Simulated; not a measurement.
# Te2Mo: a line through an energy map, part 2 of 2

One line of a two-coordinate grid on Te₂Mo (P-6m2, No. 187; 3 atoms in the cell): amplitude of mode 8 (235 cm⁻¹) is varied, at amplitude of mode 4 (115 cm⁻¹) = −0.155 Å.

DFT PBE+D3(BJ), scalar-relativistic, plane waves, PAW.

## 7. Point (−0.155 Å, 0.00 Å)

File input.yaml:

```yaml
crystal:
  lattice:
    - [3.4951583719, 0.0, 0.0]
    - [-1.747579186, 3.0268959403, 0.0]
    - [0.0, 0.0, 7.624554666]
  atoms:
    - { symbol: Te, position: [0.2889862728, 0.6666666667, 0.7614144829] }
    - { symbol: Te, position: [0.3776803939, 0.6666666667, 0.2385855171] }
    - { symbol: Mo, position: [0.0, 0.0, 0.0] }
basis:
  ecutwfc: 420
kpoints:
  mp_grid: { grid: [9, 9, 4] }
hamiltonian:
  xc: pbe
  dispersion: d3bj
scf:
  occupations: { method: gaussian, width: 0.05 }
output:
  forces: true
  stress: true
  eigenvalues: true
```

Started as:

```
dft run input.yaml --threads 1 --pin off --max-ram 2048MiB --backend cpu --events-out ev --progress --plain --runs-dir out
```

Log, shortened:

```text
[...]
SCF converged after 7 iterations
Free energy (F): -18918.007271 eV
[...]
E sigma→0 (E₀):  -18918.007271 eV
Fermi energy:    11.668612 eV
[...]
--- Forces (eV/Å), atoms counted from 1 ---
  atom   1  Te     0.96389916    -0.12400941    -0.20360143
  atom   2  Te    -0.96389916    -0.12400941     0.20360143
  atom   3  Mo    -0.00000000     0.24801411     0.00000000
[...]
--- Stress (GPa, compression-positive) ---
        0.310430      -0.000000      -7.273532
       -0.000000       0.316447      -0.000000
       -7.273534      -0.000000       1.334610
  P = ⅓ Tr σ = 0.6538 GPa (6.538 kbar)
--- Band table (eV; the first three rows and the last of 95) ---
  k-point 0: bands = ["-49.5105", "-25.4284", "-25.4243", "-25.4149", "-25.4140", "-25.3588", "-25.3559", "-25.3449", "-25.3425", "-25.3305", "-25.3223", "-23.6942", "-23.5182", "-23.5137", "-1.6828", "-0.6150", "5.6873", "9.4344", "9.5179", "10.0163", "10.2190", "10.3340", "10.4895", [...]
[...]
```

It took 21 s on 1 thread of Arm Neoverse V1, shared host; peak memory 0.42 GiB.

That is 150 meV from the zero.

## 8. The run at (−0.155 Å, 0.05 Å)

File input.yaml:

```yaml
crystal:
  lattice:
    - [3.4951583719, 0.0, 0.0]
    - [-1.747579186, 3.0268959403, 0.0]
    - [0.0, 0.0, 7.624554666]
  atoms:
    - { symbol: Te, position: [0.2858809494, 0.66045602, 0.7614144829] }
    - { symbol: Te, position: [0.3745750706, 0.66045602, 0.2385855171] }
    - { symbol: Mo, position: [0.0082592862, 0.0165185725, 0.0] }
basis:
  ecutwfc: 420
kpoints:
  mp_grid: { grid: [9, 9, 4] }
hamiltonian:
  xc: pbe
  dispersion: d3bj
scf:
  occupations: { method: gaussian, width: 0.05 }
output:
  forces: true
  stress: true
  eigenvalues: true
```

Started as:

```
dft run input.yaml --threads 1 --pin off --max-ram 2048MiB --backend cpu --events-out ev --progress --plain --runs-dir out
```

Log, shortened:

```text
Warning: RAYON_NUM_THREADS=1 ignored (pool sized by the plan → 1); use --threads N
[...]
[... 4 set-up lines as earlier in the session ...]
[...]
Crystal: 3 atoms, lattice volume = 80.664 Å³
Basis set: ecut = 420 eV, 1543 PW (Γ), exchange–correlation on 48×48×108 points (8 copies of the dense FFT grid, shifted against one another)
Bands: 28, of which v1, the nominal top of the filled ones, is band 23 counted from 1 (22 counted from 0)
[... 2 set-up lines as earlier in the session ...]
k-points: 95 of 324 (time reversal used)
[...]
SCF iter   1: F=—  HF=-18917.986527 eV  |F-HF|=—  |Δ(HF+E_count)|=         —  Δρ=4.59e-3  dr2=1.50e-2  ethr=1.77e-3  ⟨swp⟩=6.4  Hψ=11612  notcnv=0
[...]
SCF iter   7: F=-18917.990581 eV  HF=-18917.990580 eV  |F-HF|=4.08e-7  |Δ(HF+E_count)|=   4.06e-6  Δρ=9.81e-6  dr2=8.44e-8  ethr=2.17e-10  ⟨swp⟩=5.2  Hψ=11906  notcnv=0
[...]
SCF converged after 7 iterations
Free energy (F): -18917.990581 eV
[...]
E sigma→0 (E₀):  -18917.990581 eV
Fermi energy:    11.654975 eV
[...]
--- Forces (eV/Å), atoms counted from 1 ---
  atom   1  Te     0.85276779     0.37014982    -0.21766670
  atom   2  Te    -0.85276779     0.37014982     0.21766670
  atom   3  Mo     0.00000000    -0.74030140     0.00000000
[...]
--- Stress (GPa, compression-positive) ---
       -0.593899      -0.000000      -6.474496
       -0.000000       1.304386      -0.000000
       -6.474497      -0.000000       1.431009
  P = ⅓ Tr σ = 0.7138 GPa (7.138 kbar)
--- Band table (eV; the first three rows and the last of 95) ---
  k-point 0: bands = ["-49.5074", "-25.4296", "-25.4255", "-25.4165", "-25.4151", "-25.3615", "-25.3533", "-25.3463", "-25.3460", "-25.3305", "-25.3224", "-23.6928", "-23.5160", "-23.5097", "-1.6834", "-0.6162", "5.6867", "9.4001", "9.5809", "10.0557", "10.0801", "10.3156", "10.5921", [...]
[...]
```

Wall time 22 s (1 thread of Arm Neoverse V1, shared host); peak memory 0.42 GiB.

That is 166 meV from the zero.

## 9. Grid point (−0.155 Å, 0.10 Å)

File input.yaml:

```yaml
crystal:
  lattice:
    - [3.4951583719, 0.0, 0.0]
    - [-1.747579186, 3.0268959403, 0.0]
    - [0.0, 0.0, 7.624554666]
  atoms:
    - { symbol: Te, position: [0.2827756261, 0.6542453733, 0.7614144829] }
    - { symbol: Te, position: [0.3714697472, 0.6542453733, 0.2385855171] }
    - { symbol: Mo, position: [0.0165185725, 0.033037145, 0.0] }
basis:
  ecutwfc: 420
kpoints:
  mp_grid: { grid: [9, 9, 4] }
hamiltonian:
  xc: pbe
  dispersion: d3bj
scf:
  occupations: { method: gaussian, width: 0.05 }
output:
  forces: true
  stress: true
  eigenvalues: true
```

Started as:

```
dft run input.yaml --threads 1 --pin off --max-ram 2048MiB --backend cpu --events-out ev --progress --plain --runs-dir out
```

Log, shortened:

```text
[...]
SCF converged after 7 iterations
Free energy (F): -18917.904581 eV
[...]
E sigma→0 (E₀):  -18917.904581 eV
Fermi energy:    11.641947 eV
[...]
--- Forces (eV/Å), atoms counted from 1 ---
  atom   1  Te     0.73887578     0.88237669    -0.31960878
  atom   2  Te    -0.73887578     0.88237669     0.31960878
  atom   3  Mo     0.00000000    -1.76475053     0.00000000
[...]
--- Stress (GPa, compression-positive) ---
       -1.325347      -0.000000      -5.654039
       -0.000000       2.438540      -0.000000
       -5.654040      -0.000000       2.155732
  P = ⅓ Tr σ = 1.0896 GPa (10.896 kbar)
--- Band table (eV; the first three rows and the last of 95) ---
  k-point 0: bands = ["-49.4973", "-25.4348", "-25.4307", "-25.4220", "-25.4208", "-25.3727", "-25.3556", "-25.3519", "-25.3496", "-25.3341", "-25.3261", "-23.6889", "-23.5095", "-23.4937", "-1.6864", "-0.6195", "5.6870", "9.3736", "9.6403", "9.8603", "10.1214", "10.3444", "10.7141", [...]
[...]
```

Run time: 21 s. Hardware: 1 thread of Arm Neoverse V1, shared host; peak memory 0.42 GiB.

Energy on the map's scale: 252 meV.

## 10. Point (−0.155 Å, 0.15 Å)

File input.yaml:

```yaml
crystal:
  lattice:
    - [3.4951583719, 0.0, 0.0]
    - [-1.747579186, 3.0268959403, 0.0]
    - [0.0, 0.0, 7.624554666]
  atoms:
    - { symbol: Te, position: [0.2796703028, 0.6480347267, 0.7614144829] }
    - { symbol: Te, position: [0.3683644239, 0.6480347267, 0.2385855171] }
    - { symbol: Mo, position: [0.0247778587, 0.0495557175, 0.0] }
basis:
  ecutwfc: 420
kpoints:
  mp_grid: { grid: [9, 9, 4] }
hamiltonian:
  xc: pbe
  dispersion: d3bj
scf:
  occupations: { method: gaussian, width: 0.05 }
output:
  forces: true
  stress: true
  eigenvalues: true
  write_density: true
  write_potential: true
  elf: true
  volumetric_format: npy
```

Started as:

```
dft run input.yaml --threads 1 --pin off --max-ram 2048MiB --backend cpu --events-out ev --progress --plain --runs-dir out
```

Log, shortened:

```text
Warning: RAYON_NUM_THREADS=1 ignored (pool sized by the plan → 1); use --threads N
[...]
[... 4 set-up lines as earlier in the session ...]
[...]
Crystal: 3 atoms, lattice volume = 80.664 Å³
Basis set: ecut = 420 eV, 1543 PW (Γ), exchange–correlation on 48×48×108 points (8 copies of the dense FFT grid, shifted against one another)
Bands: 28, of which v1, the nominal top of the filled ones, is band 23 counted from 1 (22 counted from 0)
[... 2 set-up lines as earlier in the session ...]
k-points: 95 of 324 (time reversal used)
[...]
SCF iter   1: F=—  HF=-18917.744765 eV  |F-HF|=—  |Δ(HF+E_count)|=         —  Δρ=4.97e-3  dr2=2.21e-2  ethr=1.77e-3  ⟨swp⟩=6.4  Hψ=11648  notcnv=0
[...]
SCF iter   7: F=-18917.747172 eV  HF=-18917.747172 eV  |F-HF|=3.93e-7  |Δ(HF+E_count)|=   4.41e-6  Δρ=1.01e-5  dr2=8.13e-8  ethr=2.17e-10  ⟨swp⟩=13.2  Hψ=20529  notcnv=0
[...]
SCF converged after 7 iterations
Free energy (F): -18917.747172 eV
[...]
E sigma→0 (E₀):  -18917.747172 eV
Fermi energy:    11.684715 eV
[...]
--- Forces (eV/Å), atoms counted from 1 ---
  atom   1  Te     0.62226845     1.40732264    -0.51671805
  atom   2  Te    -0.62226845     1.40732264     0.51671805
  atom   3  Mo     0.00000000    -2.81464761     0.00000000
[...]
--- Stress (GPa, compression-positive) ---
       -1.895921      -0.000000      -4.812151
       -0.000000       3.760039      -0.000000
       -4.812152      -0.000000       3.560955
  P = ⅓ Tr σ = 1.8084 GPa (18.084 kbar)
--- Band table (eV; the first three rows and the last of 95) ---
[...]
```

Run time: 29 s. Hardware: 1 thread of Arm Neoverse V1, shared host; peak memory 0.41 GiB.

The maps below are laid out on this run's own conventional cell (a, b, c = 3.495, 6.054, 7.625 Å).

Density in a lattice plane of the grid's cell (edges 3.50 and 7.62 Å, at 0.324 of the third edge), which holds Te.

Ten even steps from '0' (0.01 e/Å³) to '9' (15.06 e/Å³):
```
000000000000
000000000000
100000000001
730000000137
951000000159
410000000024
000000000000
000000000000
000000000000
000000000000
000000000000
000000000000
000000000000
442000000002
995100000015
773100000003
110000000000
000000000000
000000000000
000000000000
```
Columns run along the first of these edges and rows up along the second, over one cell in 12 and 20 even steps from the bottom left corner. Atoms in the plane (fractional): Te at (0.96, 0.76), Te at (0.04, 0.24).

ELF in the same plane.

Values, 12 rows by 6 columns:
```
0.45 0.50 0.26 0.14 0.38 0.52
0.17 0.45 0.49 0.24 0.55 0.31
0.01 0.40 0.51 0.26 0.51 0.07
0.45 0.63 0.48 0.16 0.67 0.54
0.77 0.66 0.19 0.05 0.53 0.77
0.08 0.06 0.03 0.01 0.03 0.06
0.77 0.77 0.53 0.05 0.19 0.66
0.45 0.54 0.67 0.16 0.48 0.63
0.01 0.07 0.51 0.26 0.51 0.40
0.18 0.31 0.55 0.24 0.49 0.45
0.45 0.52 0.38 0.14 0.26 0.50
0.20 0.23 0.20 0.21 0.20 0.23
```
Columns run along the first of these edges and rows up along the second, over one cell in 6 and 12 even steps from the bottom left corner. Atoms in the plane (fractional): Te at (0.96, 0.76), Te at (0.04, 0.24).

Both are smooth fields of the valence electrons: close to the nuclei they are not physical.

The highest ELF values outside the cores: 0.80 beside Te, off the lines to its neighbours, 1.3 Å from Te; 0.63 on the Te–Mo line, 1.3 Å from Te.

That is 410 meV from the zero.

## 11. The line in numbers

What follows sums up all 2 parts.

| amplitude of mode 8 (235 cm⁻¹), largest displacement (Å) | step | energy (meV) | slope (meV per Å) | pressure (GPa) | band gap on the k-mesh (eV) | largest force on an atom (eV/Å) |
| --- | --- | --- | --- | --- | --- | --- |
| −0.15 | 3 | 481 | −3912 | 2.05 | 0.78 | 2.84 |
| −0.10 | 5 | 311 | −2831 | 1.36 | 0.90 | 2.06 |
| −0.05 | 6 | 199 | −1632 | 0.88 | 0.95 | 1.25 |
| 0.00 | 7 | 150 | −341 | 0.65 | 0.95 | 0.99 |
| 0.05 | 8 | 166 | 1019 | 0.71 | 0.92 | 0.95 |
| 0.10 | 9 | 252 | 2428 | 1.09 | 0.86 | 1.76 |
| 0.15 | 10 | 410 | 3873 | 1.81 | 0.72 | 2.81 |

Energies count from the relaxed high-symmetry cell. Slopes come from the forces (and the stress, where the cell changes), not from differences of energies.

| run | outcome |
| --- | --- |
| step 4, run with occupations.method tetrahedron_uncorrected, width left out (against step 3) | 0.0 meV/atom |

In words: Along the line the energy is lowest at 0.00 Å, 150 meV from the zero. Energies and slopes round the minimum, fitted together, put the minimum at 0.013 Å, with a curvature of about 27000 meV per Å². The highest point computed, at −0.15 Å, lies 331 meV above the lowest. This is one cut through a surface in two coordinates; the map's lowest point lies off it. With the other coordinates free, the energies away from the reference would be the same or lower. These runs have no spin-orbit coupling; with Te it would split and shift bands.

These are semilocal Kohn-Sham gaps, which aren't the measured quantity. Such gaps usually fall short of the measured ones; spin-orbit coupling, left out here, narrows gaps with Te, so the two errors partly cancel.
